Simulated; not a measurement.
# NiO2: energy against volume, part 2 of 4

The task, for NiO2: make a base run at the listed cell, then follow the energy without spin against volume, then follow energy and moments against volume.

DFT r2SCAN+U, scalar-relativistic, plane waves, PAW. Earlier steps stand in the parts before.

## Step 3: Base run on a denser mesh

input.yaml reads:

```yaml
crystal:
  lattice:
    - [2.4377, -1.40705, 0.0]
    - [2.4377, 1.40705, 0.0]
    - [-1.60732, 0.0, 4.52531]
  atoms:
    - { symbol: Ni, position: [0.0, 0.0, 0.0], spin: 1.32 }
    - { symbol: O, position: [0.738, 0.738, 0.231], spin: -0.64 }
    - { symbol: O, position: [0.262, 0.262, 0.769], spin: -0.64 }
basis:
  ecutwfc: 500
kpoints:
  mp_grid: { grid: [18, 18, 10] }
hamiltonian:
  xc: r2scan
  hubbard: { sites: [{ species: Ni, l: d, u_eff: 6.2 }] }
scf:
  occupations: { method: gaussian, width: 0.1 }
output:
  forces: true
  stress: true
  eigenvalues: true
  populations: true
magnetization:
  spin_polarized: true
```

Command:

```sh
$ dft run input.yaml --threads 1 --pin off --max-ram 2560MiB --backend cpu --events-out ev --progress --plain --runs-dir out
```

The program printed:

```text
Warning: RAYON_NUM_THREADS=1 ignored (pool sized by the plan → 1); use --threads N
Ni: projections on atomic orbitals take those of the free atom [Ne] 3s2 3p6 3d8 4s2, of charge +0.00 (hamiltonian.pseudopotentials.projection_atoms); the dataset's partial waves leave at most 1.6e-6 of an orbital's norm unspanned inside its sphere
O: projections on atomic orbitals take those of the free atom [He] 2s2 2p4, of charge +0.00 (hamiltonian.pseudopotentials.projection_atoms); the dataset's partial waves leave at most 1.9e-8 of an orbital's norm unspanned inside its sphere
Engine: dft, aarch64-unknown-linux-gnu
Pseudopotentials: kind: paw
Pseudopotential: Ni, paw, valence charge 18, recommended cutoff 500 eV (meta_gga), Ni.paw
Pseudopotential: O, paw, valence charge 6, recommended cutoff 500 eV (meta_gga), O.paw
Functional definition: r2SCAN
  parameter k0 = 0.174
  parameter k1 = 0.065
  parameter a1 = 4.9479
  exchange = r2scan_x(k0 = k0, k1 = k1, a1 = a1)
  correlation = r2scan_c
Crystal: 3 atoms, lattice volume = 31.043 Å³
Basis set: ecut = 500 eV, 791 PW (Γ), exchange–correlation on 96×96×144 points (64 copies of the dense FFT grid, shifted against one another)
Bands: 21, of which v1, the nominal top of the filled ones, is band 15 counted from 1 (14 counted from 0)
Symmetry: 4 space group operations
Space group: C2/m (ITA 12), of the structure as read, at distance tolerance 3.1e-5 Å
Magnetic group: BNS 12.58 (UNI 65), of the structure as read, at distance tolerance 3.1e-5 Å
k-points: 866 of 3240
Non-local potential: Ni, projectors of the file, l = 0: 3, l = 1: 2, l = 2: 3, l = 3: 1
Non-local potential: O, projectors of the file, l = 0: 2, l = 1: 2, l = 2: 1
PAW form: soft (Blöchl's): semilocal exchange-correlation on the pseudo side does not see the compensation charge
PAW frozen core: Ni, regenerated for the run's functional (the file was generated under x = pbe(κ = 0.804, μ = 0.2195149727645171), c = pbe(β = 0.06672455060314922))
PAW frozen core: O, regenerated for the run's functional (the file was generated under x = pbe(κ = 0.804, μ = 0.2195149727645171), c = pbe(β = 0.06672455060314922))
PAW one-centre angular grid: Ni, 590 points (default); XC on 160 Gauss nodes
PAW one-centre angular grid: O, 302 points (default); XC on 160 Gauss nodes
Initial density: superposition of atomic densities (chi_scale 0.1, normalization cell, long waves kept (reshape's long-wave potential 0.20 eV rms))
Starting moments: Σ|m| = 2.6 μB on 3 of 3 sites
Initial wavefunctions: pseudopotential atomic-orbital guess
Functional: x = r2scan, c = r2scan; τ floored in thin density (d = 2e-4 eV/Å³)
SCF iter   1: F=—  HF=-6981.570958 eV  |F-HF|=—  |Δ(HF+E_count)|=         —  Δρ=3.10e-1 (↑1.36e-1 ↓3.10e-1)  dr2=5.18e1  dr2_τ=1.37e-1  dr2_m=2.48e0  M=-0.794 μB ∫|m|=1.154 μB  β_m=0.30  ethr=3.10e-3  ⟨swp⟩=5.8  Hψ=158531  notcnv=0
preconditioner: auto → none  [metal: Δε(μ)=0.001 eV  Ē_g=17.843 eV  σ=0.100 eV  W_gap=0.01  n_scr=8 (ndim 8)  ℏωp=31.3 eV  f_vac=0.064  D(μ)=2.46/eV (n_scr^D=28)  sad-step TF]
SCF iter   2: F=—  HF=-6974.924047 eV  |F-HF|=—  |Δ(HF+E_count)|=    6.65e0  Δρ=7.01e-2 (↑7.01e-2 ↓5.69e-2)  dr2=1.25e0  dr2_τ=1.39e-1  dr2_m=3.14e-1  M=0.000 μB ∫|m|=1.232 μB  β_m=0.30  ethr=3.10e-3  ⟨swp⟩=4.0  Hψ=104195  notcnv=0  defer=2133  κ⁻¹=1.0e0(r=1)
SCF iter   3: F=—  HF=-6975.347348 eV  |F-HF|=—  |Δ(HF+E_count)|=   4.23e-1  Δρ=4.44e-2 (↑4.44e-2 ↓4.13e-2)  dr2=4.17e-1  dr2_τ=1.10e-2  dr2_m=1.34e-1  M=-0.000 μB ∫|m|=1.273 μB  β_m=0.30  ethr=3.10e-3  ⟨swp⟩=3.3  Hψ=78546  notcnv=0  defer=3179  κ⁻¹=5.5e-3(r=2)
SCF iter   4: F=—  HF=-6975.926669 eV  |F-HF|=—  |Δ(HF+E_count)|=   5.79e-1  Δρ=2.28e-2 (↑1.79e-2 ↓2.28e-2)  dr2=5.76e-2  dr2_τ=2.74e-3  dr2_m=4.82e-2  M=-0.000 μB ∫|m|=1.339 μB  β_m=1.00  ethr=1.39e-3  ⟨swp⟩=3.1  Hψ=75873  notcnv=0  defer=3129  κ⁻¹=3.7e-4(r=3)
SCF iter   5: F=—  HF=-6976.296748 eV  |F-HF|=—  |Δ(HF+E_count)|=   3.70e-1  Δρ=2.03e-2 (↑1.40e-2 ↓2.03e-2)  dr2=2.38e-1  dr2_τ=7.12e-4  dr2_m=3.16e-3  M=-0.000 μB ∫|m|=1.403 μB  β_m=1.00  ethr=1.92e-4  ⟨swp⟩=2.0  Hψ=73702  notcnv=0  defer=3099  κ⁻¹=4.8e-5(r=4)
SCF iter   6: F=—  HF=-6976.452888 eV  |F-HF|=—  |Δ(HF+E_count)|=   1.56e-1  Δρ=1.20e-2 (↑4.64e-3 ↓1.20e-2)  dr2=3.95e-2  dr2_τ=5.70e-4  dr2_m=6.29e-3  M=-0.000 μB ∫|m|=1.489 μB  β_m=1.00  ethr=1.92e-4  ⟨swp⟩=2.3  Hψ=60244  notcnv=0  defer=3101  κ⁻¹=8.2e-6(r=5)
SCF iter   7: F=—  HF=-6976.544246 eV  |F-HF|=—  |Δ(HF+E_count)|=   9.14e-2  Δρ=1.52e-2 (↑1.52e-2 ↓4.31e-3)  dr2=8.71e-2  dr2_τ=6.47e-4  dr2_m=8.69e-3  M=-0.000 μB ∫|m|=1.585 μB  β_m=1.00  ethr=1.32e-4  ⟨swp⟩=2.1  Hψ=73975  notcnv=0  defer=3130  κ⁻¹=8.5e-7(r=6)
SCF iter   8: F=—  HF=-6976.587792 eV  |F-HF|=—  |Δ(HF+E_count)|=   4.35e-2  Δρ=1.10e-2 (↑3.88e-3 ↓1.10e-2)  dr2=5.68e-2  dr2_τ=9.34e-4  dr2_m=3.80e-3  M=-0.000 μB ∫|m|=1.654 μB  β_m=1.00  ethr=1.32e-4  ⟨swp⟩=2.1  Hψ=60685  notcnv=0  defer=3121  κ⁻¹=1.0e-7(r=7)
SCF iter   9: F=—  HF=-6976.638116 eV  |F-HF|=—  |Δ(HF+E_count)|=   5.03e-2  Δρ=1.55e-2 (↑8.17e-3 ↓1.55e-2)  dr2=1.45e-1  dr2_τ=4.61e-4  dr2_m=3.94e-3  M=-0.000 μB ∫|m|=1.726 μB  β_m=1.00  ethr=1.32e-4  ⟨swp⟩=1.4  Hψ=42108  notcnv=0  defer=3087  κ⁻¹=1.4e-8(r=8)
SCF iter  10: F=—  HF=-6976.655460 eV  |F-HF|=—  |Δ(HF+E_count)|=   1.73e-2  Δρ=1.10e-2 (↑2.12e-3 ↓1.10e-2)  dr2=4.50e-2  dr2_τ=2.92e-4  dr2_m=6.02e-3  M=-0.000 μB ∫|m|=1.806 μB  β_m=1.00  ethr=1.32e-4  ⟨swp⟩=2.3  Hψ=45000  notcnv=0  defer=3083  κ⁻¹=5.7e-7(r=8)
SCF iter  11: F=—  HF=-6976.677875 eV  |F-HF|=—  |Δ(HF+E_count)|=   2.24e-2  Δρ=1.21e-2 (↑4.70e-3 ↓1.21e-2)  dr2=7.45e-2  dr2_τ=2.67e-4  dr2_m=4.00e-3  M=-0.000 μB ∫|m|=1.875 μB  β_m=1.00  ethr=1.32e-4  ⟨swp⟩=1.5  Hψ=38898  notcnv=0  defer=3053  κ⁻¹=1.3e-7(r=8)
SCF iter  12: F=—  HF=-6976.696587 eV  |F-HF|=—  |Δ(HF+E_count)|=   1.87e-2  Δρ=1.20e-2 (↑4.83e-3 ↓1.20e-2)  dr2=7.53e-2  dr2_τ=2.55e-4  dr2_m=3.86e-3  M=-0.000 μB ∫|m|=1.941 μB  β_m=1.00  ethr=1.32e-4  ⟨swp⟩=1.0  Hψ=35331  notcnv=0  defer=3060  κ⁻¹=2.7e-7(r=8)
SCF iter  13: F=—  HF=-6976.714714 eV  |F-HF|=—  |Δ(HF+E_count)|=   1.81e-2  Δρ=1.27e-2 (↑6.14e-3 ↓1.27e-2)  dr2=9.41e-2  dr2_τ=2.78e-4  dr2_m=3.17e-3  M=-0.000 μB ∫|m|=2.001 μB  β_m=1.00  ethr=1.32e-4  ⟨swp⟩=1.5  Hψ=41210  notcnv=0  defer=3045  κ⁻¹=2.6e-7(r=8)
SCF iter  14: F=—  HF=-6976.731045 eV  |F-HF|=—  |Δ(HF+E_count)|=   1.63e-2  Δρ=1.31e-2 (↑6.92e-3 ↓1.31e-2)  dr2=1.06e-1  dr2_τ=3.00e-4  dr2_m=2.82e-3  M=-0.000 μB ∫|m|=2.056 μB  β_m=1.00  ethr=1.32e-4  ⟨swp⟩=1.0  Hψ=34825  notcnv=0  defer=3043  κ⁻¹=6.9e-8(r=8)
SCF iter  15: F=—  HF=-6976.741394 eV  |F-HF|=—  |Δ(HF+E_count)|=   1.03e-2  Δρ=1.20e-2 (↑5.91e-3 ↓1.20e-2)  dr2=8.46e-2  dr2_τ=2.56e-4  dr2_m=2.82e-3  M=-0.000 μB ∫|m|=2.110 μB  β_m=0.30  ethr=1.32e-4  ⟨swp⟩=1.0  Hψ=34014  notcnv=0  defer=3043
Mixer restart at iter 15: flushing history
spin-set hold released at iteration 15 (site moments' squared step at or under half its running peak, from the soft ceiling on): the magnetisation degrees of freedom join the quasi-Newton model from the next iteration; the mixer history was flushed
SCF iter  16: F=—  HF=-6976.760012 eV  |F-HF|=—  |Δ(HF+E_count)|=   1.86e-2  Δρ=1.64e-2 (↑1.64e-2 ↓3.02e-3)  dr2=7.98e-2  dr2_τ=1.08e-3  dr2_m=1.32e-2  M=-0.000 μB ∫|m|=2.179 μB  β_m=0.30  ethr=1.32e-4  ⟨swp⟩=2.0  Hψ=57090  notcnv=0  defer=3043  κ⁻¹=1.0e0(r=1)
SCF iter  17: F=—  HF=-6976.755198 eV  |F-HF|=—  |Δ(HF+E_count)|=   4.81e-3  Δρ=6.88e-3 (↑6.88e-3 ↓5.45e-3)  dr2=1.21e-3  dr2_τ=1.00e-4  dr2_m=9.97e-3  M=-0.000 μB ∫|m|=2.189 μB  β_m=0.30  ethr=1.32e-4  ⟨swp⟩=2.1  Hψ=55449  notcnv=0  defer=2939  κ⁻¹=1.5e-3(r=2)
SCF iter  18: F=—  HF=-6976.759541 eV  |F-HF|=—  |Δ(HF+E_count)|=   4.34e-3  Δρ=6.94e-3 (↑6.94e-3 ↓5.59e-3)  dr2=1.04e-3  dr2_τ=1.02e-4  dr2_m=1.04e-2  M=-0.000 μB ∫|m|=2.203 μB  β_m=0.30  ethr=4.02e-6  ⟨swp⟩=1.1  Hψ=34052  notcnv=0  defer=2939  κ⁻¹=2.1e-5(r=3)
SCF iter  19: F=—  HF=-6976.789977 eV  |F-HF|=—  |Δ(HF+E_count)|=   3.04e-2  Δρ=7.19e-3 (↑7.19e-3 ↓4.53e-3)  dr2=1.66e-3  dr2_τ=8.76e-5  dr2_m=9.50e-3  M=-0.000 μB ∫|m|=2.342 μB  β_m=0.30  ethr=3.47e-6  ⟨swp⟩=2.0  Hψ=62877  notcnv=0  defer=2939  κ⁻¹=1.0e-5(r=4)
SCF iter  20: F=—  HF=-6976.810422 eV  |F-HF|=—  |Δ(HF+E_count)|=   2.04e-2  Δρ=1.27e-3 (↑9.95e-4 ↓1.27e-3)  dr2=8.70e-4  dr2_τ=1.54e-5  dr2_m=1.48e-4  M=-0.000 μB ∫|m|=2.585 μB  β_m=0.30  ethr=3.47e-6  ⟨swp⟩=2.7  Hψ=78172  notcnv=0  defer=2918  κ⁻¹=5.1e-6(r=5)
SCF iter  21: F=—  HF=-6976.810490 eV  |F-HF|=—  |Δ(HF+E_count)|=   6.80e-5  Δρ=9.12e-4 (↑5.96e-4 ↓9.12e-4)  dr2=1.10e-4  dr2_τ=4.48e-6  dr2_m=1.35e-4  M=-0.000 μB ∫|m|=2.558 μB  β_m=0.30  ethr=2.90e-6  ⟨swp⟩=1.6  Hψ=46264  notcnv=0  defer=2892  κ⁻¹=2.5e-6(r=6)
SCF iter  22: F=—  HF=-6976.810652 eV  |F-HF|=—  |Δ(HF+E_count)|=   1.62e-4  Δρ=4.62e-4 (↑4.62e-4 ↓2.44e-4)  dr2=2.49e-5  dr2_τ=7.43e-7  dr2_m=2.97e-5  M=-0.000 μB ∫|m|=2.577 μB  β_m=0.30  ethr=3.68e-7  ⟨swp⟩=2.0  Hψ=56088  notcnv=0  defer=2892  κ⁻¹=2.5e-6(r=7)
SCF iter  23: F=—  HF=-6976.810684 eV  |F-HF|=—  |Δ(HF+E_count)|=   3.19e-5  Δρ=1.60e-4 (↑7.85e-5 ↓1.60e-4)  dr2=4.66e-6  dr2_τ=6.70e-8  dr2_m=2.96e-6  M=-0.000 μB ∫|m|=2.577 μB  β_m=0.30  ethr=8.30e-8  ⟨swp⟩=2.0  Hψ=56050  notcnv=0  defer=2892  κ⁻¹=1.1e-6(r=8)
SCF iter  24: F=—  HF=-6976.810686 eV  |F-HF|=—  |Δ(HF+E_count)|=   2.21e-6  Δρ=8.55e-5 (↑5.72e-5 ↓8.55e-5)  dr2=1.49e-6  dr2_τ=2.20e-8  dr2_m=1.02e-6  M=-0.000 μB ∫|m|=2.576 μB  β_m=0.30  ethr=1.55e-8  ⟨swp⟩=1.4  Hψ=43911  notcnv=0  defer=2892  κ⁻¹=2.4e-6(r=8)
SCF iter  25: F=—  HF=-6976.810688 eV  |F-HF|=—  |Δ(HF+E_count)|=   2.36e-6  Δρ=3.30e-5 (↑2.03e-5 ↓3.30e-5)  dr2=5.49e-8  dr2_τ=4.28e-9  dr2_m=1.63e-7  M=-0.000 μB ∫|m|=2.577 μB  β_m=0.30  ethr=3.33e-10  ⟨swp⟩=9.7  Hψ=205219  notcnv=0  κ⁻¹=1.7e-6(r=8)
SCF iter  26: F=—  HF=-6976.810688 eV  |F-HF|=—  |Δ(HF+E_count)|=   2.03e-7  Δρ=2.36e-5 (↑1.52e-5 ↓2.36e-5)  dr2=2.11e-8  dr2_τ=2.15e-9  dr2_m=8.75e-8  M=-0.000 μB ∫|m|=2.577 μB  β_m=0.30  ethr=1.83e-10  ⟨swp⟩=5.4  Hψ=155972  notcnv=0  κ⁻¹=5.3e-7(r=8)
iter 27 did not close the SCF: its close was put off for a magnetic moment that had not settled (scf_convergence_deferred on its scf_iter line)
SCF iter  27: F=-6976.810689 eV  HF=-6976.810689 eV  |F-HF|=3.83e-8  |Δ(HF+E_count)|=   3.99e-7  Δρ=1.29e-5 (↑7.01e-6 ↓1.29e-5)  dr2=8.14e-9  dr2_τ=4.60e-10  dr2_m=2.45e-8  M=-0.000 μB ∫|m|=2.577 μB  β_m=0.30  ethr=7.02e-11  ⟨swp⟩=5.4  Hψ=156408  notcnv=0  κ⁻¹=6.7e-7(r=8)
SCF iter  28: F=-6976.810689 eV  HF=-6976.810689 eV  |F-HF|=1.58e-8  |Δ(HF+E_count)|=   7.06e-8  Δρ=8.13e-6 (↑4.18e-6 ↓8.13e-6)  dr2=7.54e-9  dr2_τ=2.50e-10  dr2_m=6.91e-9  M=-0.000 μB ∫|m|=2.577 μB  ethr=2.71e-11  ⟨swp⟩=2.0  Hψ=122107  notcnv=0
SCF 1 converged in 28 iterations: F = -6976.810689 eV  dr2 = 7.54e-9
Symmetry: 2 space group operations
k-points: 1624 of 3240
Initial density: read from a saved state, or passed on in memory by an earlier SCF of this step, an earlier step, the calling program or the single point that the run made first
Starting moments: Σ|m| = 2.6 μB on 3 of 3 sites; this step starts from the density that it was given
Initial wavefunctions: those read from a saved state, or passed on in memory by an earlier step or the calling program
iter 1 solved again at ethr=2.51e-11 eV; its pass at ethr=3.33e-6 eV (dr2=7.54e-9 eV) is discarded
SCF iter   1: F=-6976.810689 eV  HF=-6976.810689 eV  |F-HF|=1.58e-8  |Δ(HF+E_count)|=         —  Δρ=8.13e-6 (↑4.18e-6 ↓8.13e-6)  dr2=7.54e-9  dr2_τ=2.50e-10  dr2_m=6.91e-9  M=-0.000 μB ∫|m|=2.577 μB  ethr=2.51e-11  ⟨swp⟩=1.0  Hψ=364013  notcnv=0
preconditioner: auto → none  [metal: Δε(μ)=0.006 eV  Ē_g=17.357 eV  σ=0.100 eV  W_gap=0.03  n_scr=8 (ndim 8)  ℏωp=31.3 eV  f_vac=0.139  D(μ)=0.42/eV (n_scr^D=2)]
SCF iter   2: F=-6976.810689 eV  HF=-6976.810689 eV  |F-HF|=1.01e-8  |Δ(HF+E_count)|=   3.17e-8  Δρ=6.20e-6 (↑6.20e-6 ↓5.02e-6)  dr2=2.05e-8  dr2_τ=1.36e-10  dr2_m=3.28e-9  M=-0.000 μB ∫|m|=2.577 μB  ethr=2.51e-11  ⟨swp⟩=1.1  Hψ=306243  notcnv=0
SCF 2 converged in 2 iterations: F = -6976.810689 eV  dr2 = 2.05e-8
this state was not tested for a lower state beside it, because the mixer in use, unlike msr1, does not test its closes by its own steps (another_mixer; see scf.mixing.algorithm and scf.lower_state_search)
SCF converged after 28 iterations
Magnetization: -0.0000 μB (15.0000 up, 15.0000 down)
Absolute magnetization: 2.5753 μB (∫|ρ↑−ρ↓|, with the PAW one-centre terms)
Spin contamination: 0.8892 ħ² per cell (⟨S²⟩ above its minimum at these occupations)
Per-site moments (μB) at R_I (Å): [(1.197380129569103, 0.7929389437915166), (-0.5816490125589796, 0.7929389437915167), (-0.5816490125589796, 0.7929389437915166)]
Free energy (F): -6976.810689 eV
Harris-Foulkes:  -6976.810689 eV  (|F-HF|=1.58e-8)
Internal energy: -6976.808602 eV  (E = F + TS)
E sigma→0 (E₀):  -6976.809645 eV
Entropy (-TS):   -0.002087 eV (-0.696 meV/atom)
Fermi energy:    7.305484 eV
--- Per-component energies (eV) ---
  E_band       = -549.513290
  E_kinetic    = 620.248030
  E_local      = -5710.642810  (includes V_loc(G=0)·N_el)
  E_nonlocal   = 730.177289
  E_hartree    = 2374.567994
  E_xc         = -222.485256
  E_vxc        = -323.585059  (∫ρ·V_xc dr)
  E_hubbard    = 1.917583  (on-site DFT+U / exact-exchange correction)
  E_vhub       = -21.250691  (the Hubbard potential's part of the band-sum identity)
  E_paw        = -1954.662020  (= ΣΔE_a)
  E_vpaw       = -615.487674  (= ΣTr[D̂ρ^β])
  E_aug_tail   = 0.002538  (compensation charges beyond the density's cutoff)
  E_vtau       = 21.884542  (kinetic-family band-sum trace: ∫τ·v_τ [+ j·A + Jᵃ·Aᵃ] dr)
  E_ewald      = -2815.567998
  E_core_change = -0.363950  (= ΣΔE_core)
  E_smearing   = -0.002087  (= −TS)
  E_closure    = 0.000000  (closes the sum)
  Σ components = -6976.810689   (vs F -6976.810689, Δ=0.00e0)
--- Forces (eV/Å), atoms counted from 1 ---
  atom   1  Ni     0.00000000     0.00000000     0.00000000
  atom   2  O      0.21282938     0.00000000    -0.93903488
  atom   3  O     -0.21282938    -0.00000000     0.93903488
  max |Σ_I F_I| component: 1.11e-16 eV/Å
--- Stress (GPa, compression-positive) ---
        3.779674      -0.000000       2.301888
       -0.000000       5.499139       0.000000
        2.300664       0.000000     -10.196194
  P = ⅓ Tr σ = -0.3058 GPa (-3.058 kbar)
--- Band table (eV; the first three rows and the last of 1732) ---
  k-point 0 ↑: bands = ["-101.6031", "-60.4702", "-60.4697", "-60.3905", "-12.4142", "-10.3552", "-0.2495", "-0.0449", "-0.0099", "1.4365", "1.4459", "4.8181", "6.8283", "6.9234", "7.5411", "8.4052", "8.5105", "15.1918", "18.7693", "23.8724", "27.3071"]
  k-point 1 ↑: bands = ["-101.6032", "-60.4703", "-60.4697", "-60.3905", "-12.3948", "-10.3872", "-0.2055", "-0.0440", "-0.0088", "1.4367", "1.4461", "4.8442", "6.8164", "6.9143", "7.4164", "8.4124", "8.5205", "15.3393", "18.7571", "23.8432", "27.3467"]
  k-point 2 ↑: bands = ["-101.6032", "-60.4702", "-60.4697", "-60.3905", "-12.3412", "-10.4729", "-0.0891", "-0.0414", "-0.0058", "1.4374", "1.4468", "4.9281", "6.7857", "6.8911", "7.0812", "8.4308", "8.5463", "15.7401", "18.7020", "23.7712", "27.4572"]
  k-point 865 ↓: bands = ["-99.2140", "-58.2503", "-58.2419", "-58.1040", "-11.8151", "-11.8137", "-0.3573", "1.5793", "2.2009", "2.2571", "3.8587", "4.0341", "4.2923", "4.3859", "4.6582", "11.2535", "11.4247", "19.9995", "20.6265", "22.3823", "24.3098"]
Occupation matrices written to <dir>
--- Löwdin populations: 3 sites ---
  site symbol       q [e]    m [muB]
     0     Ni     16.6343     1.2781
     1      O      6.6207    -0.6531
     2      O      6.6207    -0.6531
  spilling = 0.004141 (of n_electrons = 30.000000)
```

It took 8.4 min on 1 thread of Arm Neoverse V2, shared host; peak memory 2.3 GiB.

Site by site:

```
atom  moment in the atom's sphere (μB)  Löwdin electrons
 Ni1                              1.20             16.63
  O2                             -0.58              6.62
  O3                             -0.58              6.62
```

This run gives -2325.6032 eV/atom at zero smearing, pressure -0.31 GPa, largest force 0.963 eV/Å and no gap on the mesh. Site moments in spheres: Ni +1.20, O -0.58 (×2) μB; cell moment 0.00 μB. The log warns that the count of filled bands differs between k-points; that the state wasn't tested for a lower one.

## Step 4: V/V0 = 1.2, start: no spin polarisation

input.yaml reads:

```yaml
crystal:
  lattice:
    - [2.5904427941, -1.4952137398, 0.0]
    - [2.5904427941, 1.4952137398, 0.0]
    - [-1.7080323714, 0.0, 4.8088594497]
  atoms:
    - { symbol: Ni, position: [0.0, 0.0, 0.0] }
    - { symbol: O, position: [0.738, 0.738, 0.231] }
    - { symbol: O, position: [0.262, 0.262, 0.769] }
basis:
  ecutwfc: 500
kpoints:
  mp_grid: { grid: [18, 18, 10] }
hamiltonian:
  xc: r2scan
  hubbard: { sites: [{ species: Ni, l: d, u_eff: 6.2 }] }
scf:
  occupations: { method: gaussian, width: 0.1 }
output:
  forces: true
  stress: true
  eigenvalues: true
```

Command:

```sh
$ dft run input.yaml --threads 1 --pin off --max-ram 2560MiB --backend cpu --events-out ev --progress --plain --runs-dir out
```

The program printed, cut to the lines that bear on the results:

```text
Warning: RAYON_NUM_THREADS=1 ignored (pool sized by the plan → 1); use --threads N
Ni: projections on atomic orbitals take those of the free atom [Ne] 3s2 3p6 3d8 4s2, of charge +0.00 (hamiltonian.pseudopotentials.projection_atoms); the dataset's partial waves leave at most 1.6e-6 of an orbital's norm unspanned inside its sphere
[...]
--- Stress (GPa, compression-positive) ---
      -34.299446      -0.000000       1.389479
       -0.000000     -34.435056      -0.000000
        1.389497      -0.000000     -31.549743
  P = ⅓ Tr σ = -33.4281 GPa (-334.281 kbar)
--- Band table (eV; the first three rows and the last of 866) ---
  k-point 0: bands = ["-102.8590", "-61.7839", "-61.7624", "-61.6471", "-14.4193", "-13.1281", "-1.8354", "-0.9217", "-0.8973", "0.9567", "1.0743", "2.0438", "3.6752", "3.7409", "4.0421", "5.8388", "5.9745", "10.9532", "15.1891"]
[...]
Occupation matrices written to <dir>
```

Wall time 1.8 min (1 thread of Arm Neoverse V2, shared host); peak memory 1.4 GiB.

Result: -2325.1230 eV/atom at zero smearing, pressure -33.43 GPa, largest force 3.230 eV/Å and a gap of 0.89 eV on the mesh.

## Step 5: V/V0 = 1.3, start: no spin polarisation

input.yaml, as its differences from that of step 4:

```diff
@@ -2,5 +2,5 @@
   lattice:
-    - [2.5904427941, -1.4952137398, 0.0]
-    - [2.5904427941, 1.4952137398, 0.0]
-    - [-1.7080323714, 0.0, 4.8088594497]
+    - [2.660488431, -1.5356443561, 0.0]
+    - [2.660488431, 1.5356443561, 0.0]
+    - [-1.7542176088, 0.0, 4.9388911276]
   atoms:
```

Command:

```sh
$ dft run input.yaml --threads 1 --pin off --max-ram 2560MiB --backend cpu --events-out ev --progress --plain --runs-dir out
```

The program printed, cut to the lines that bear on the results:

```text
Warning: RAYON_NUM_THREADS=1 ignored (pool sized by the plan → 1); use --threads N
Ni: projections on atomic orbitals take those of the free atom [Ne] 3s2 3p6 3d8 4s2, of charge +0.00 (hamiltonian.pseudopotentials.projection_atoms); the dataset's partial waves leave at most 1.6e-6 of an orbital's norm unspanned inside its sphere
[...]
--- Stress (GPa, compression-positive) ---
      -36.749137       0.000000       0.967647
        0.000000     -37.387824       0.000000
        0.967658       0.000000     -32.751918
  P = ⅓ Tr σ = -35.6296 GPa (-356.296 kbar)
--- Band table (eV; the first three rows and the last of 866) ---
  k-point 0: bands = ["-103.6766", "-62.6037", "-62.5813", "-62.4711", "-14.9752", "-13.9092", "-2.4285", "-1.6572", "-1.6354", "0.2444", "0.3441", "1.1324", "2.7446", "2.8070", "3.0836", "4.6701", "4.7976", "9.4356", "13.8251"]
[...]
Occupation matrices written to <dir>
```

It took 2.2 min on 1 thread of Arm Neoverse V2, shared host; peak memory 1.5 GiB.

Result: -2324.8988 eV/atom at zero smearing, pressure -35.63 GPa, largest force 3.490 eV/Å and a gap of 0.77 eV on the mesh.

(Part 2 of 4 ends here.)
